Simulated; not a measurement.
**CH6In2O: a spread of methods and bases**

How do the results and run time of CH6In2O respond when the settings are drawn wide?

The runs use an electronic-structure code, Gaussian basis; the settings change from run to run.

## 1. The molecule

The geometry comes from an earlier relaxation with PBE0-D4 in a triple-zeta def2 set; it is a stationary point, not always the lowest conformer. In takes a core potential in def2 sets; no spin-orbit term is included.

10 atoms, charge 0, spin multiplicity 1.

Atoms are counted from 1 here; the program's logs count them from 0.

Bond lengths: O1–In2 2.088 Å, O1–In4 2.285 Å, O1–H5 0.958 Å, In2–C3 2.103 Å, In2–H6 1.701 Å, C3–In4 2.218 Å, C3–H7 1.092 Å, C3–H8 1.092 Å, In4–H9 1.731 Å, In4–H10 1.730 Å. Angles: In2–O1–In4 95.7°, In2–O1–H5 131.7°, In4–O1–H5 132.7°, O1–In2–C3 87.2°, O1–In2–H6 110.8°, C3–In2–H6 162.0°, In2–C3–In4 97.3°, In2–C3–H7 110.3°, In2–C3–H8 110.2°, In4–C3–H7 115.2°, In4–C3–H8 115.1°, H7–C3–H8 108.3°, O1–In4–C3 79.9°, O1–In4–H9 103.8°, O1–In4–H10 103.9°, C3–In4–H9 116.2°, C3–In4–H10 116.3°, H9–In4–H10 123.6°.

Coordinates:

```xyz
10

O    -1.1044    0.9468   -0.4450
In   -0.9224    0.0756    1.4444
C     0.8164   -0.8669    0.7289
In    0.7737   -0.0167   -1.3190
H    -1.7540    1.5495   -0.8082
H    -2.1919    0.5716    2.4620
H     1.6792   -0.5796    1.3341
H     0.7071   -1.9525    0.7825
H     1.8281    1.3239   -1.6130
H     0.1682   -1.0517   -2.5667
```

## 2. B3LYP5/ANO-RCC-VTZP

Set apart from the defaults: relativity set to none.

Input file in.yaml:

```yaml
crystal:
  periodic: [false, false, false]
  atoms:
    - {symbol: O, position_ang: [-1.104394, 0.946764, -0.445004]}
    - {symbol: In, position_ang: [-0.922367, 0.075648, 1.444351]}
    - {symbol: C, position_ang: [0.816401, -0.866880, 0.728877]}
    - {symbol: In, position_ang: [0.773703, -0.016662, -1.318985]}
    - {symbol: H, position_ang: [-1.754014, 1.549465, -0.808227]}
    - {symbol: H, position_ang: [-2.191932, 0.571575, 2.461991]}
    - {symbol: H, position_ang: [1.679221, -0.579599, 1.334121]}
    - {symbol: H, position_ang: [0.707081, -1.952505, 0.782528]}
    - {symbol: H, position_ang: [1.828105, 1.323852, -1.613001]}
    - {symbol: H, position_ang: [0.168196, -1.051658, -2.566670]}
basis:
  gaussian: {orbitals: ANO-RCC-VTZP}
hamiltonian: {xc: {name: B3LYP5}, pseudopotentials: {relativity: none}}
```

On the command line:

```console
$ dft run in.yaml --threads 2 --pin off --events-out ev --progress --plain --max-ram 22528MiB --backend cuda --devices 0, --max-vram 18GiB
```

Standard output:

```text
Functional definition: B3LYP5
  name "B3LYP5"
  cite "Stephens, Devlin, Chabalowski & Frisch, J. Phys. Chem. 98, 11623 (1994) doi:10.1021/j100096a001"
  cite "Becke, Phys. Rev. A 38, 3098 (1988) doi:10.1103/PhysRevA.38.3098"
  cite "Lee, Yang & Parr, Phys. Rev. B 37, 785 (1988) doi:10.1103/PhysRevB.37.785"
  cite "Vosko, Wilk & Nusair, Can. J. Phys. 58, 1200 (1980) doi:10.1139/p80-159"
  parameter a0 = 0.2
  parameter ax = 0.72
  parameter ac = 0.81
  exchange = (1 - a0 - ax)*slater_x + ax*b88_x + a0*exact_x
  correlation = (1 - ac)*vwn5_c + ac*lyp_c
2263 factors; their error is unknown
mean field evaluation 1: about -307462.5518 eV, gradient 9.1e1 eV
mean field evaluation 2: about -307394.6659 eV, gradient 1.8e2 eV
mean field evaluation 4: about -307477.9567 eV, gradient 2.0e1 eV
mean field evaluation 8: about -307478.7838 eV, gradient 4.1e-1 eV
mean field evaluation 16: about -307478.9565 eV, gradient 2.5e-4 eV
mean field -307478.95645142 eV, -11299.6432328674 hartree, gradient 5.2e-5 eV, S^2 0.000000; 0 other end points of the search recorded, 0 dependent functions left out
reference -307478.95678044 eV, -11299.6432449588 hartree; 59, 59 occupied and 221, 221 virtual orbitals, 2263 factors
WARN: the results are in doubt because the basis set is contracted for relativity, which is off
Total energy: -307478.95678044 eV, -11299.6432449588 hartree
In doubt: the basis set is contracted for relativity, which is off
```

Wall time 3.9 s (1 × H100 (card shared with other runs) with 2 threads of AMD EPYC 7R13, shared host); peak host memory 1.1 GiB.

## 3. PBE-QIDH/def2-mTZVP

This run has the search for lower states set to light.

in.yaml: that of step 2 with these lines changed.

```diff
@@ -14,3 +14,5 @@
 basis:
-  gaussian: {orbitals: ANO-RCC-VTZP}
-hamiltonian: {xc: {name: B3LYP5}, pseudopotentials: {relativity: none}}
+  gaussian: {orbitals: def2-mTZVP}
+hamiltonian: {xc: {name: PBE-QIDH}}
+scf: {lower_state_search: light}
+output: {forces: true}
```

On the command line:

```console
$ dft run in.yaml --threads 2 --pin off --events-out ev --progress --plain --max-ram 22528MiB --backend cpu
```

Standard output, cut to the lines that bear on the results:

```text
Functional definition: PBE-QIDH
  name "PBE-QIDH"
  cite "Brémond, Sancho-García, Pérez-Jiménez & Adamo, J. Chem. Phys. 141, 031101 (2014) doi:10.1063/1.4890314"
  cite "Perdew, Burke & Ernzerhof, Phys. Rev. Lett. 77, 3865 (1996) doi:10.1103/PhysRevLett.77.3865"
[...]
1475 factors; integrals over basis functions are off by at most 1.1e-3 eV
[...]
mean field -13504.74147511 eV, -496.2900953676 hartree, gradient 2.4e-6 eV, S^2 0.000000; 0 other end points of the search recorded, 0 dependent functions left out
10 core orbitals not correlated: weight in the atoms' cores, before any rotation towards them, 1.000 or more for the frozen orbitals, at most 0.000 for the correlated occupied ones
reference -13504.74149610 eV, -496.2900961391 hartree; 21, 21 occupied and 102, 102 virtual orbitals, 1475 factors
second order -18.35710378 eV of doubles, -0.00000000 eV of singles
[...]
Atom 0 at    -1.104394     0.946764    -0.445004 Å, force     0.109662    -0.079197     0.003939 eV/Å
Atom 1 at    -0.922367     0.075648     1.444351 Å, force    -0.065538     0.058318    -0.031944 eV/Å
Atom 2 at     0.816401    -0.866880     0.728877 Å, force     0.055131    -0.060306     0.053418 eV/Å
Atom 3 at     0.773703    -0.016662    -1.318985 Å, force    -0.013048    -0.023812     0.081849 eV/Å
Atom 4 at    -1.754014     1.549465    -0.808227 Å, force    -0.065580     0.053451    -0.016287 eV/Å
Atom 5 at    -2.191932     0.571575     2.461991 Å, force    -0.038432    -0.003455     0.076664 eV/Å
Atom 6 at     1.679221    -0.579599     1.334121 Å, force    -0.076250    -0.077244    -0.090809 eV/Å
Atom 7 at     0.707081    -1.952505     0.782528 Å, force     0.066767     0.124660    -0.009380 eV/Å
Atom 8 at     1.828105     1.323852    -1.613001 Å, force     0.033857     0.032369    -0.022306 eV/Å
Atom 9 at     0.168196    -1.051658    -2.566670 Å, force    -0.006569    -0.024783    -0.045145 eV/Å
Dipole moment:    -0.457923     0.047358     0.689570 e Å
```

It took 10 s on 2 threads of AMD EPYC 7R13, shared host.

Largest force 0.142 eV/Å, dipole 3.98 D.

## 4. r2SCANh/def2-TZVP

Set apart from the defaults: D3(BJ) with three-body dispersion, relativity set to scalar, the search for lower states set to light.

in.yaml: that of step 3 with these lines changed.

```diff
@@ -14,4 +14,4 @@
 basis:
-  gaussian: {orbitals: def2-mTZVP}
-hamiltonian: {xc: {name: PBE-QIDH}}
+  gaussian: {orbitals: def2-TZVP}
+hamiltonian: {xc: {name: r2SCANh}, dispersion: d3bjatm, pseudopotentials: {relativity: scalar}}
 scf: {lower_state_search: light}
```

The command is unchanged.

Standard output, cut to the lines that bear on the results:

```text
Functional definition: r2SCANh
  name "r2SCANh"
  cite "Bursch, Neugebauer, Ehlert & Grimme, J. Chem. Phys. 156, 134105 (2022) doi:10.1063/5.0086040"
  cite "Furness, Kaplan, Ning, Perdew & Sun, J. Phys. Chem. Lett. 11, 8208 (2020) doi:10.1021/acs.jpclett.0c02405"
  cite "Furness, Kaplan, Ning, Perdew & Sun, J. Phys. Chem. Lett. 11, 9248 (2020) doi:10.1021/acs.jpclett.0c03077"
  parent r2scan
[...]
1371 factors; their error is unknown
[...]
mean field -13533.81453051 eV, -497.3585104471 hartree, gradient 2.9e-5 eV, S^2 0.000000; 0 other end points of the search recorded, 0 dependent functions left out
[...]
reference -13533.81455186 eV, -497.3585112318 hartree; 31, 31 occupied and 167, 167 virtual orbitals, 1371 factors
Total energy: -13533.87928193 eV, -497.3608900179 hartree
Relativity: scalar
Atom 0 at    -1.104394     0.946764    -0.445004 Å, force     0.046170    -0.036916     0.012389 eV/Å
Atom 1 at    -0.922367     0.075648     1.444351 Å, force    -0.017795     0.006067     0.016253 eV/Å
Atom 2 at     0.816401    -0.866880     0.728877 Å, force     0.027571    -0.015504    -0.009312 eV/Å
Atom 3 at     0.773703    -0.016662    -1.318985 Å, force    -0.023928     0.026969    -0.025516 eV/Å
Atom 4 at    -1.754014     1.549465    -0.808227 Å, force    -0.008581     0.007697    -0.003391 eV/Å
Atom 5 at    -2.191932     0.571575     2.461991 Å, force     0.032878    -0.005544    -0.046165 eV/Å
Atom 6 at     1.679221    -0.579599     1.334121 Å, force    -0.042490    -0.023289    -0.016970 eV/Å
Atom 7 at     0.707081    -1.952505     0.782528 Å, force     0.008965     0.049258     0.012004 eV/Å
Atom 8 at     1.828105     1.323852    -1.613001 Å, force    -0.036888    -0.041247     0.015427 eV/Å
Atom 9 at     0.168196    -1.051658    -2.566670 Å, force     0.014099     0.032508     0.045281 eV/Å
Dipole moment:    -0.442709     0.050947     0.653461 e Å
```

Run time: 7 s. Hardware: 2 threads of AMD EPYC 7R13, shared host.

Largest force 0.060 eV/Å, dipole 3.80 D.

## 5. PBE/def2-TZVP

This run has D3(BJ) dispersion, relativity set to none, high accuracy.

in.yaml: that of step 4 with these lines changed.

```diff
@@ -15,4 +15,4 @@
   gaussian: {orbitals: def2-TZVP}
-hamiltonian: {xc: {name: r2SCANh}, dispersion: d3bjatm, pseudopotentials: {relativity: scalar}}
-scf: {lower_state_search: light}
+hamiltonian: {xc: {name: PBE}, dispersion: d3bj, pseudopotentials: {relativity: none}}
+accuracy: high
 output: {forces: true}
```

Same command.

Standard output, cut to the lines that bear on the results:

```text
Functional definition: PBE
  name "PBE"
  cite "Perdew, Burke & Ernzerhof, Phys. Rev. Lett. 77, 3865 (1996) doi:10.1103/PhysRevLett.77.3865"
  parent pbe
[...]
3983 factors; integrals over basis functions are off by at most 6.0e-9 eV
[...]
mean field -13526.94141611 eV, -497.1059281520 hartree, gradient 7.2e-8 eV, S^2 0.000000; 0 other end points of the search recorded, 0 dependent functions left out
[...]
reference -13526.94142271 eV, -497.1059283946 hartree; 31, 31 occupied and 167, 167 virtual orbitals, 3983 factors
Total energy: -13527.14770819 eV, -497.1135092461 hartree
Atom 0 at    -1.104394     0.946764    -0.445004 Å, force     0.241384    -0.179315     0.016252 eV/Å
Atom 1 at    -0.922367     0.075648     1.444351 Å, force    -0.034045    -0.106053     0.329242 eV/Å
Atom 2 at     0.816401    -0.866880     0.728877 Å, force     0.040015     0.006641    -0.087702 eV/Å
Atom 3 at     0.773703    -0.016662    -1.318985 Å, force     0.146776    -0.034820    -0.168884 eV/Å
Atom 4 at    -1.754014     1.549465    -0.808227 Å, force    -0.404409     0.372863    -0.219067 eV/Å
Atom 5 at    -2.191932     0.571575     2.461991 Å, force    -0.136196     0.063808     0.081261 eV/Å
Atom 6 at     1.679221    -0.579599     1.334121 Å, force     0.167880     0.074013     0.135197 eV/Å
Atom 7 at     0.707081    -1.952505     0.782528 Å, force    -0.042155    -0.223017     0.015586 eV/Å
Atom 8 at     1.828105     1.323852    -1.613001 Å, force     0.074269     0.103955    -0.014499 eV/Å
Atom 9 at     0.168196    -1.051658    -2.566670 Å, force    -0.053518    -0.078074    -0.087387 eV/Å
Dipole moment:    -0.429211     0.051053     0.629092 e Å
```

Run time: 16 s. Hardware: 2 threads of AMD EPYC 7R13, shared host; peak memory 1.1 GiB.

Largest force 0.592 eV/Å, dipole 3.67 D.

## 6. PBE-QIDH/def2-TZVPD

This run has relativity set to none, high accuracy.

in.yaml: that of step 5 with these lines changed.

```diff
@@ -14,5 +14,4 @@
 basis:
-  gaussian: {orbitals: def2-TZVP}
-hamiltonian: {xc: {name: PBE}, dispersion: d3bj, pseudopotentials: {relativity: none}}
+  gaussian: {orbitals: def2-TZVPD}
+hamiltonian: {xc: {name: PBE-QIDH}, pseudopotentials: {relativity: none}}
 accuracy: high
-output: {forces: true}
```

Same command.

Standard output, cut to the lines that bear on the results:

```text
Functional definition: PBE-QIDH
  name "PBE-QIDH"
  cite "Brémond, Sancho-García, Pérez-Jiménez & Adamo, J. Chem. Phys. 141, 031101 (2014) doi:10.1063/1.4890314"
  cite "Perdew, Burke & Ernzerhof, Phys. Rev. Lett. 77, 3865 (1996) doi:10.1103/PhysRevLett.77.3865"
[...]
4445 factors; integrals over basis functions are off by at most 3.3e-9 eV
[...]
mean field -13505.34761031 eV, -496.3123704255 hartree, gradient 7.5e-8 eV, S^2 0.000000; 0 other end points of the search recorded, 0 dependent functions left out
10 core orbitals not correlated: weight in the atoms' cores, before any rotation towards them, 1.000 or more for the frozen orbitals, at most 0.000 for the correlated occupied ones
reference -13505.34761269 eV, -496.3123705131 hartree; 21, 21 occupied and 212, 212 virtual orbitals, 4445 factors
second order -30.82969726 eV of doubles, -0.00000000 eV of singles
Total energy: -13515.62417845 eV, -496.6900273389 hartree
```

Wall time 34 s (2 threads of AMD EPYC 7R13, shared host); peak memory 2 GiB.

(Part 1 of 2 ends here.)
